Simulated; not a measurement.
**SnO2(010) (Pnnm bulk, slab 17 Å thick): relaxation and tunnelling images**

Aim: relax SnO2(010) (Pnnm bulk, slab 17 Å thick), then simulate its STM images at several biases.

Method: DFT PBE, scalar-relativistic, plane waves, PAW.

## (1) Starting point

The structure is monoclinic, space group P2/m (No. 10). The conventional cell has a = 4.788 Å, b = 3.241 Å, c = 36.342 Å, α = 90.00°, β = 90.00°, γ = 90.00°. O (site symmetry m) has 2 Sn at 2.09 Å as nearest neighbours. Sn (site symmetry m) has 5 O at 2.09 to 2.10 Å as nearest neighbours. O (site symmetry m) has 3 Sn at 2.09 to 2.10 Å as nearest neighbours. Around Sn (site symmetry m) lie 6 O at 2.09 to 2.10 Å. Only part of the 11 independent sites is listed.

Structure file:

```cif
data_structure
_symmetry_space_group_name_H-M 'P 1'
_symmetry_Int_Tables_number 1
_cell_length_a 3.2409
_cell_length_b 4.7880
_cell_length_c 36.3416
_cell_angle_alpha 90.000
_cell_angle_beta 90.000
_cell_angle_gamma 90.000
_cell_volume 563.93
loop_
_atom_site_label
_atom_site_type_symbol
_atom_site_fract_x
_atom_site_fract_y
_atom_site_fract_z
_atom_site_occupancy
O1 O 0.00000 0.70815 0.27517 1
Sn1 Sn 0.50000 0.50000 0.29913 1
O2 O 0.00000 0.29185 0.32310 1
O3 O 0.50000 0.79185 0.34212 1
Sn2 Sn 0.00000 0.00000 0.36609 1
O4 O 0.50000 0.20814 0.39005 1
O5 O 0.00000 0.70815 0.40908 1
Sn3 Sn 0.50000 0.50000 0.43304 1
O6 O 0.00000 0.29185 0.45701 1
O7 O 0.50000 0.79185 0.47604 1
Sn4 Sn 0.00000 0.00000 0.50000 1
O8 O 0.50000 0.20814 0.52396 1
O9 O 0.00000 0.70815 0.54299 1
Sn5 Sn 0.50000 0.50000 0.56696 1
O10 O 0.00000 0.29185 0.59092 1
O11 O 0.50000 0.79185 0.60995 1
Sn6 Sn 0.00000 0.00000 0.63391 1
O12 O 0.50000 0.20814 0.65788 1
O13 O 0.00000 0.70815 0.67690 1
Sn7 Sn 0.50000 0.50000 0.70087 1
O14 O 0.00000 0.29185 0.72483 1
```

Slab cut from the bulk at the bulk's listed lattice constants, lower half held.

## (2) Relaxing the atoms

The input, input.yaml:

```yaml
crystal:
  lattice:
    - [3.240898, 0.0, 0.0]
    - [0.0, 4.788004, 0.0]
    - [0.0, 0.0, 36.3415737712]
  atoms:
    - { symbol: O, position: [0.0, 0.708145, 0.2751669496] }
    - { symbol: Sn, position: [0.5, 0.5, 0.299131624] }
    - { symbol: O, position: [0.0, 0.291855, 0.3230962889] }
    - { symbol: O, position: [0.5, 0.791855, 0.3421230781] }
    - { symbol: Sn, position: [0.0, 0.0, 0.366087743] }
    - { symbol: O, position: [0.5, 0.208145, 0.3900524174] }
    - { symbol: O, position: [0.0, 0.708145, 0.4090792066] }
    - { symbol: Sn, position: [0.5, 0.5, 0.4330438715] }
    - { symbol: O, position: [0.0, 0.291855, 0.4570085459] }
    - { symbol: O, position: [0.5, 0.791855, 0.4760353351] }
    - { symbol: Sn, position: [0.0, 0.0, 0.5] }
    - { symbol: O, position: [0.5, 0.208145, 0.5239646649] }
    - { symbol: O, position: [0.0, 0.708145, 0.5429914541] }
    - { symbol: Sn, position: [0.5, 0.5, 0.5669561285] }
    - { symbol: O, position: [0.0, 0.291855, 0.5909207934] }
    - { symbol: O, position: [0.5, 0.791855, 0.6099475826] }
    - { symbol: Sn, position: [0.0, 0.0, 0.633912257] }
    - { symbol: O, position: [0.5, 0.208145, 0.6578769219] }
    - { symbol: O, position: [0.0, 0.708145, 0.6769037111] }
    - { symbol: Sn, position: [0.5, 0.5, 0.700868376] }
    - { symbol: O, position: [0.0, 0.291855, 0.7248330504] }
basis:
  ecutwfc: 420.0
  fft_grid_basis: typed
kpoints:
  mp_grid: { grid: [8, 6, 1] }
hamiltonian:
  xc: pbe
  pseudopotentials: { kind: paw }
scf:
  occupations: { method: gaussian, width: 0.05 }
output:
  forces: true
  eigenvalues: true
efield:
  axis: 3
  dipole_correction: true
  ramp_width: 0.04
relax:
  adjacent_minimum: "off"
  f_tol: 0.04
  max_steps: 40
  constraints: [{ sites: [0, 1, 2, 3, 4, 5, 6, 7, 8, 9] }]
```

The run is started by

```sh
$ dft run input.yaml --threads 2 --pin off --max-ram 4423MiB --backend cpu --events-out ev --progress --plain --runs-dir out
```

The log of the run:

```text
Warning: RAYON_NUM_THREADS=2 ignored (pool sized by the plan → 2); use --threads N
Engine: dft, x86_64-unknown-linux-gnu
Pseudopotentials: kind: paw
Pseudopotential: O, paw, valence charge 6, recommended cutoff 420 eV (normal), O.paw
Pseudopotential: Sn, paw, valence charge 14, recommended cutoff 420 eV (normal), Sn.paw
Functional definition: PBE
  parameter kappa = 0.804
  parameter beta = 0.06672455060314922
  exchange = pbe_x(kappa = kappa, mu = beta*pi^2/3)
  correlation = pbe_c(beta = beta)
Crystal: 21 atoms, lattice volume = 563.928 Å³
Basis set: ecut = 420 eV, 11075 PW (Γ), exchange–correlation on 48×72×486 points (8 copies of the dense FFT grid, shifted against one another)
Bands: 112, of which v1, the nominal top of the filled ones, is band 91 counted from 1 (90 counted from 0)
Symmetry: 2 space group operations
k-points: 20 of 48 (time reversal used)
Non-local potential: O, projectors of the file, l = 0: 2, l = 1: 2, l = 2: 1
Non-local potential: Sn, projectors of the file, l = 0: 2, l = 1: 2, l = 2: 2, l = 3: 2
PAW form: soft (Blöchl's): semilocal exchange-correlation on the pseudo side does not see the compensation charge
PAW one-centre angular grid: O, 110 points (default); XC on 64 Gauss nodes
PAW one-centre angular grid: Sn, 590 points (default); XC on 64 Gauss nodes
Initial density: superposition of atomic densities (neutral atoms: chi_scale 0, normalization atom), corrected by the library's trained network
Initial wavefunctions: pseudopotential atomic-orbital guess
Functional: x = pbe(κ = 0.804, μ = 0.2195149727645171), c = pbe(β = 0.06672455060314922)
SCF iter   1: F=—  HF=-50110.177716 eV  |F-HF|=—  |Δ(HF+E_count)|=         —  Δρ=1.55e-3  dr2=8.36e-3  ethr=1.77e-3  p=0.000 e·Å  D=3.73e-13 V/Å  ΔV_dip=-0.00 eV  dr2_dipole=2.56e-7  V_vac-E_F(+/−)=6.83/6.83 eV  ⟨swp⟩=7.2  Hψ=9732  notcnv=0  defer=132
efield: sawtooth ramp at fractional position 0.9800 (placed from the atoms, in the widest stretch of the axis that holds none; the zero of the levels goes with the place), width 0.0400; the density the first Hamiltonian is built on has a dipole p = 0.000 e·Å; the dipole correction subtracts the counter field D = 3.73e-13 V/Å, which shifts the + side's vacuum level by -0.00 eV against the − side's; the planar-averaged density in the ramp window peaks in size at 1.1e-6 e/Å³
preconditioner: auto → Resta (q_TF=auto, 2.260 Å⁻¹)  ε∞=2.3  [insulator: Δε(μ)=0.995 eV  Ē_g=18.456 eV  σ=0.050 eV  W_gap=1.00  n_scr=94 (ndim 8)  ℏωp=21.1 eV  f_vac=0.509  D(μ)=0.00/eV (n_scr^D=0)  ε∞_Penn≈2.3  vacuum switching on, ρ_ref=2.5e-2 e/Å³]
SCF iter   2: F=—  HF=-50110.188639 eV  |F-HF|=—  |Δ(HF+E_count)|=   1.09e-2  Δρ=7.67e-4  dr2=1.93e-3  ethr=4.59e-6  p=0.000 e·Å  D=9.30e-5 V/Å  ΔV_dip=-0.00 eV  dr2_dipole=3.54e-7  V_vac-E_F(+/−)=6.85/6.86 eV  ⟨swp⟩=2.9  Hψ=4879  notcnv=0  defer=270
SCF iter   3: F=—  HF=-50110.189503 eV  |F-HF|=—  |Δ(HF+E_count)|=   8.64e-4  Δρ=3.93e-4  dr2=7.23e-4  ethr=1.06e-6  p=-0.000 e·Å  D=-2.81e-5 V/Å  ΔV_dip=0.00 eV  dr2_dipole=4.37e-8  V_vac-E_F(+/−)=6.85/6.85 eV  ⟨swp⟩=2.5  Hψ=3409  notcnv=0  defer=270
SCF iter   4: F=—  HF=-50110.189802 eV  |F-HF|=—  |Δ(HF+E_count)|=   2.99e-4  Δρ=2.01e-4  dr2=2.75e-4  ethr=3.97e-7  p=-0.000 e·Å  D=-1.86e-5 V/Å  ΔV_dip=0.00 eV  dr2_dipole=6.25e-9  V_vac-E_F(+/−)=6.86/6.85 eV  ⟨swp⟩=2.0  Hψ=2839  notcnv=0  defer=270
iter 5 did not close the SCF: its close was put off for the readings that it lacked (scf_convergence_deferred on its scf_iter line)
SCF iter   5: F=-50110.189778 eV  HF=-50110.189775 eV  |F-HF|=2.57e-6  |Δ(HF+E_count)|=   2.68e-5  Δρ=6.26e-5  dr2=1.60e-5  ethr=1.51e-7  p=-0.000 e·Å  D=-1.04e-5 V/Å  ΔV_dip=0.00 eV  dr2_dipole=4.36e-9  V_vac-E_F(+/−)=6.86/6.86 eV  ⟨swp⟩=2.0  Hψ=2836  notcnv=0  defer=270
SCF iter   6: F=-50110.189781 eV  HF=-50110.189783 eV  |F-HF|=1.44e-6  |Δ(HF+E_count)|=   7.28e-6  Δρ=3.01e-5  dr2=4.16e-6  ethr=8.81e-9  p=0.000 e·Å  D=5.89e-6 V/Å  ΔV_dip=-0.00 eV  dr2_dipole=1.36e-9  V_vac-E_F(+/−)=6.86/6.86 eV  ⟨swp⟩=17.1  Hψ=14004  notcnv=0
SCF 1 converged in 6 iterations: F = -50110.189781 eV  dr2 = 4.16e-6
relax step   1: F+E_penalty+E_count = -50110.18978122 eV  Δ(F+E_penalty+E_count) = +0.000e0 eV  max|allowed force component| = 2.277e0 eV/Å  Δτ_max = 0.0000 Å  (6 SCF iters, dr2 threshold 4.00e-5 eV, accepted)
[... 12 lines left out ...]
relax step   2: F+E_penalty+E_count = -50110.43957038 eV  Δ(F+E_penalty+E_count) = -2.498e-1 eV  max|allowed force component| = 7.381e-1 eV/Å  Δτ_max = 0.1999 Å  (6 SCF iters, dr2 threshold 1.00e-4 eV, accepted)
[... 9 lines left out ...]
relax step   3: F+E_penalty+E_count = -50110.48704400 eV  Δ(F+E_penalty+E_count) = -4.747e-2 eV  max|allowed force component| = 2.464e-1 eV/Å  Δτ_max = 0.1257 Å  (6 SCF iters, dr2 threshold 3.41e-5 eV, accepted)
[... 11 lines left out ...]
relax step   4: F+E_penalty+E_count = -50110.47565232 eV  Δ(F+E_penalty+E_count) = +1.139e-2 eV  max|allowed force component| = 4.359e-1 eV/Å  Δτ_max = 0.0338 Å  (7 SCF iters, dr2 threshold 6.38e-6 eV, rejected (line search))
[... 14 lines left out ...]
relax step   5: F+E_penalty+E_count = -50110.49261465 eV  Δ(F+E_penalty+E_count) = -5.571e-3 eV  max|allowed force component| = 3.475e-2 eV/Å  Δτ_max = 0.0164 Å  (10 SCF iters, accepted)
SCF converged after 10 iterations
Free energy (F): -50110.492615 eV
Harris-Foulkes:  -50110.492615 eV  (|F-HF|=2.26e-10)
Internal energy: -50110.492615 eV  (E = F + TS)
E sigma→0 (E₀):  -50110.492615 eV
Fermi energy:    0.553914 eV
Dipole field:    D = -0.015506 V/Å  (p = -0.048323 e·Å, saw-weighted, corrected)
Work function:   Φ+ = 7.3929 eV   Φ− = 6.8293 eV
Levels:          The Fermi level and band energies are counted from a zero that moves with the ramp; work functions are not
--- Per-component energies (eV) ---
  E_band       = -2095.424786
  E_kinetic    = 3762.990634
  E_local      = -340142.988200  (includes V_loc(G=0)·N_el)
  E_nonlocal   = 466.698823
  E_hartree    = 169441.628657
  E_xc         = -3685.083050
  E_vxc        = -1963.293948  (∫ρ·V_xc dr)
  E_paw        = -31242.044925  (= ΣΔE_a)
  E_vpaw       = -3102.144284  (= ΣTr[D̂ρ^β])
  E_aug_tail   = 0.034322  (compensation charges beyond the density's cutoff)
  E_efield     = 0.000375  (sawtooth field / dipole correction)
  E_vefield    = 0.015229  (∫n·V_field dr)
  E_ewald      = 151288.270750
  E_smearing   = -0.000000  (= −TS)
  E_closure    = 0.000000  (closes the sum)
  Σ components = -50110.492615   (vs F -50110.492615, Δ=0.00e0)
--- Forces (eV/Å), atoms counted from 1 ---
  atom   1  O     -0.00000000    -1.41002951     0.05907780
  atom   2  Sn     0.00000000     2.27702528    -0.08377629
  atom   3  O     -0.00000000    -0.61584834    -0.10895633
  atom   4  O      0.00000000     0.10887255     0.12410678
  atom   5  Sn    -0.00000000    -0.37650789     0.04798600
  atom   6  O     -0.00000000     0.00342421     0.00479693
  atom   7  O     -0.00000000    -0.07681675    -0.01862918
  atom   8  Sn     0.00000000     0.03908519     0.01057614
  atom   9  O      0.00000000     0.02476214     0.09403778
  atom  10  O      0.00000000     0.01002937    -0.12375948
  atom  11  Sn     0.00000000     0.00761922    -0.00268924
  atom  12  O     -0.00000000    -0.01730314     0.00359685
  atom  13  O     -0.00000000    -0.02249097     0.00616061
  atom  14  Sn    -0.00000000    -0.00992358    -0.00394950
  atom  15  O      0.00000000     0.02501423     0.00719476
  atom  16  O      0.00000000     0.02771031    -0.01049975
  atom  17  Sn    -0.00000000    -0.03025571    -0.00315399
  atom  18  O     -0.00000000     0.02215663     0.03474927
  atom  19  O     -0.00000000    -0.01419140    -0.02161620
  atom  20  Sn     0.00000000     0.01058729    -0.02893475
  atom  21  O      0.00000000     0.01705866     0.01370455
  max |Σ_I F_I| component: 2.28e-5 eV/Å
--- Band table (eV; the first three rows and the last of 20) ---
  k-point 0: bands = ["-20.9203", "-20.8467", "-20.7369", "-20.6018", "-20.4599", "-20.3461", "-20.2732", "-20.1077", "-20.0937", "-20.0874", "-20.0741", "-20.0724", "-20.0677", "-20.0639", "-20.0606", "-20.0545", "-20.0398", "-20.0326", "-20.0108", "-20.0064", "-20.0058", "-19.9647", "-19.9408", "-19.9304", "-19.9210", "-19.9027", "-19.8818", "-19.8794", "-19.8713", "-19.8673", "-19.8615", "-19.8486", "-19.8456", "-19.8019", "-19.7841", "-18.4923", "-18.3244", "-18.0474", "-17.6894", "-17.3039", "-16.9699", "-16.7573", "-16.5130", "-16.1788", "-15.8442", "-15.7843", "-15.6705", "-15.5243", "-15.3626", "-7.7108", "-7.3326", "-6.7231", "-5.9355", "-5.0493", "-4.1631", "-3.8597", "-3.6057", "-3.5963", "-3.4111", "-3.2055", "-3.1164", "-2.8494", "-2.7413", "-2.7098", "-2.4889", "-2.4147", "-2.3572", "-2.2242", "-2.0874", "-2.0338", "-1.8659", "-1.7844", "-1.6503", "-1.5786", "-1.1602", "-1.1439", "-1.1141", "-1.1085", "-1.0886", "-1.0861", "-0.7574", "-0.7152", "-0.6232", "-0.6133", "-0.6017", "-0.5939", "-0.5496", "-0.4369", "-0.3836", "-0.0965", "0.0301", "1.0777", "1.5828", "2.2659", "3.1810", "4.1554", "4.9861", "5.5349", "6.1447", "6.1505", "6.3711", "6.4063", "6.6914", "6.8137", "6.9731", "7.3704", "7.7402", "7.8479", "8.0977", "8.3791", "8.8468", "9.5323"]
[... 3 lines left out ...]
--- Relaxed structure (5 steps of the walk, 4 accepted, 0 SCFs on fresh bases) ---
  F+E_penalty+E_count = -50110.49261465 eV   max|allowed force component| = 3.475e-2 eV/Å
  atoms:
    - { symbol: O, position: [0.0, 0.708145, 0.2751669496] }
    - { symbol: Sn, position: [0.5, 0.5000000000000001, 0.299131624] }
    - { symbol: O, position: [0.0, 0.29185500000000003, 0.3230962889] }
    - { symbol: O, position: [0.5, 0.7918550000000001, 0.3421230781] }
    - { symbol: Sn, position: [0.0, 0.0, 0.366087743] }
    - { symbol: O, position: [0.5, 0.20814500000000002, 0.3900524174] }
    - { symbol: O, position: [0.0, 0.708145, 0.4090792066] }
    - { symbol: Sn, position: [0.5, 0.5000000000000001, 0.4330438715] }
    - { symbol: O, position: [0.0, 0.29185500000000003, 0.45700854590000006] }
    - { symbol: O, position: [0.5, 0.7918550000000001, 0.4760353351] }
    - { symbol: Sn, position: [-2.7223565187791394e-19, -0.001659761276978721, 0.49998813943133824] }
    - { symbol: O, position: [0.5, 0.20138511642679474, 0.52454983379834] }
    - { symbol: O, position: [-1.1917708144515165e-18, 0.7008790337857472, 0.5422264454911606] }
    - { symbol: Sn, position: [0.5, 0.49818166692967286, 0.5668308479948847] }
    - { symbol: O, position: [5.030632249347092e-19, 0.29492206654642394, 0.5914748909051746] }
    - { symbol: O, position: [0.5, 0.7940450019166194, 0.6091414106650933] }
    - { symbol: Sn, position: [-4.59674093424619e-19, -0.002802532493571533, 0.6336424187499587] }
    - { symbol: O, position: [0.5, 0.2068369487768145, 0.6576831819170416] }
    - { symbol: O, position: [2.794338621957963e-18, 0.7251814719223911, 0.678010345914659] }
    - { symbol: Sn, position: [0.5, 0.4837148091832152, 0.7008700704107554] }
    - { symbol: O, position: [9.94462974785781e-18, 0.3524852343411919, 0.729580561140536] }
```

Wall time 3.3 min (2 threads of Intel Xeon 6975P-C (Granite Rapids), shared host); peak memory 1.7 GiB.

Step by step:

```
step  E - E(step 1) (eV/cell)  largest force component (eV/Å)
   1                   0.0000                          2.2769
   2                  -0.2498                          0.7381
   3                  -0.2973                          0.2464
   4                  -0.2859                          0.4359
   5                  -0.3028                          0.0347
```

Step 1 is the start. Step 4 was tried and not accepted.

The cell repeats along c, and a dipole correction in the vacuum removes the field between the copies.

Atoms 1, 2, 3, 4, 5, 6, 7, 8, 9, 10, counted from 1, stay fixed.

This gives gap on the mesh 1.05 eV; dipole along +c -0.048 e·Å per cell.

(Part 1 of 2 ends here.)
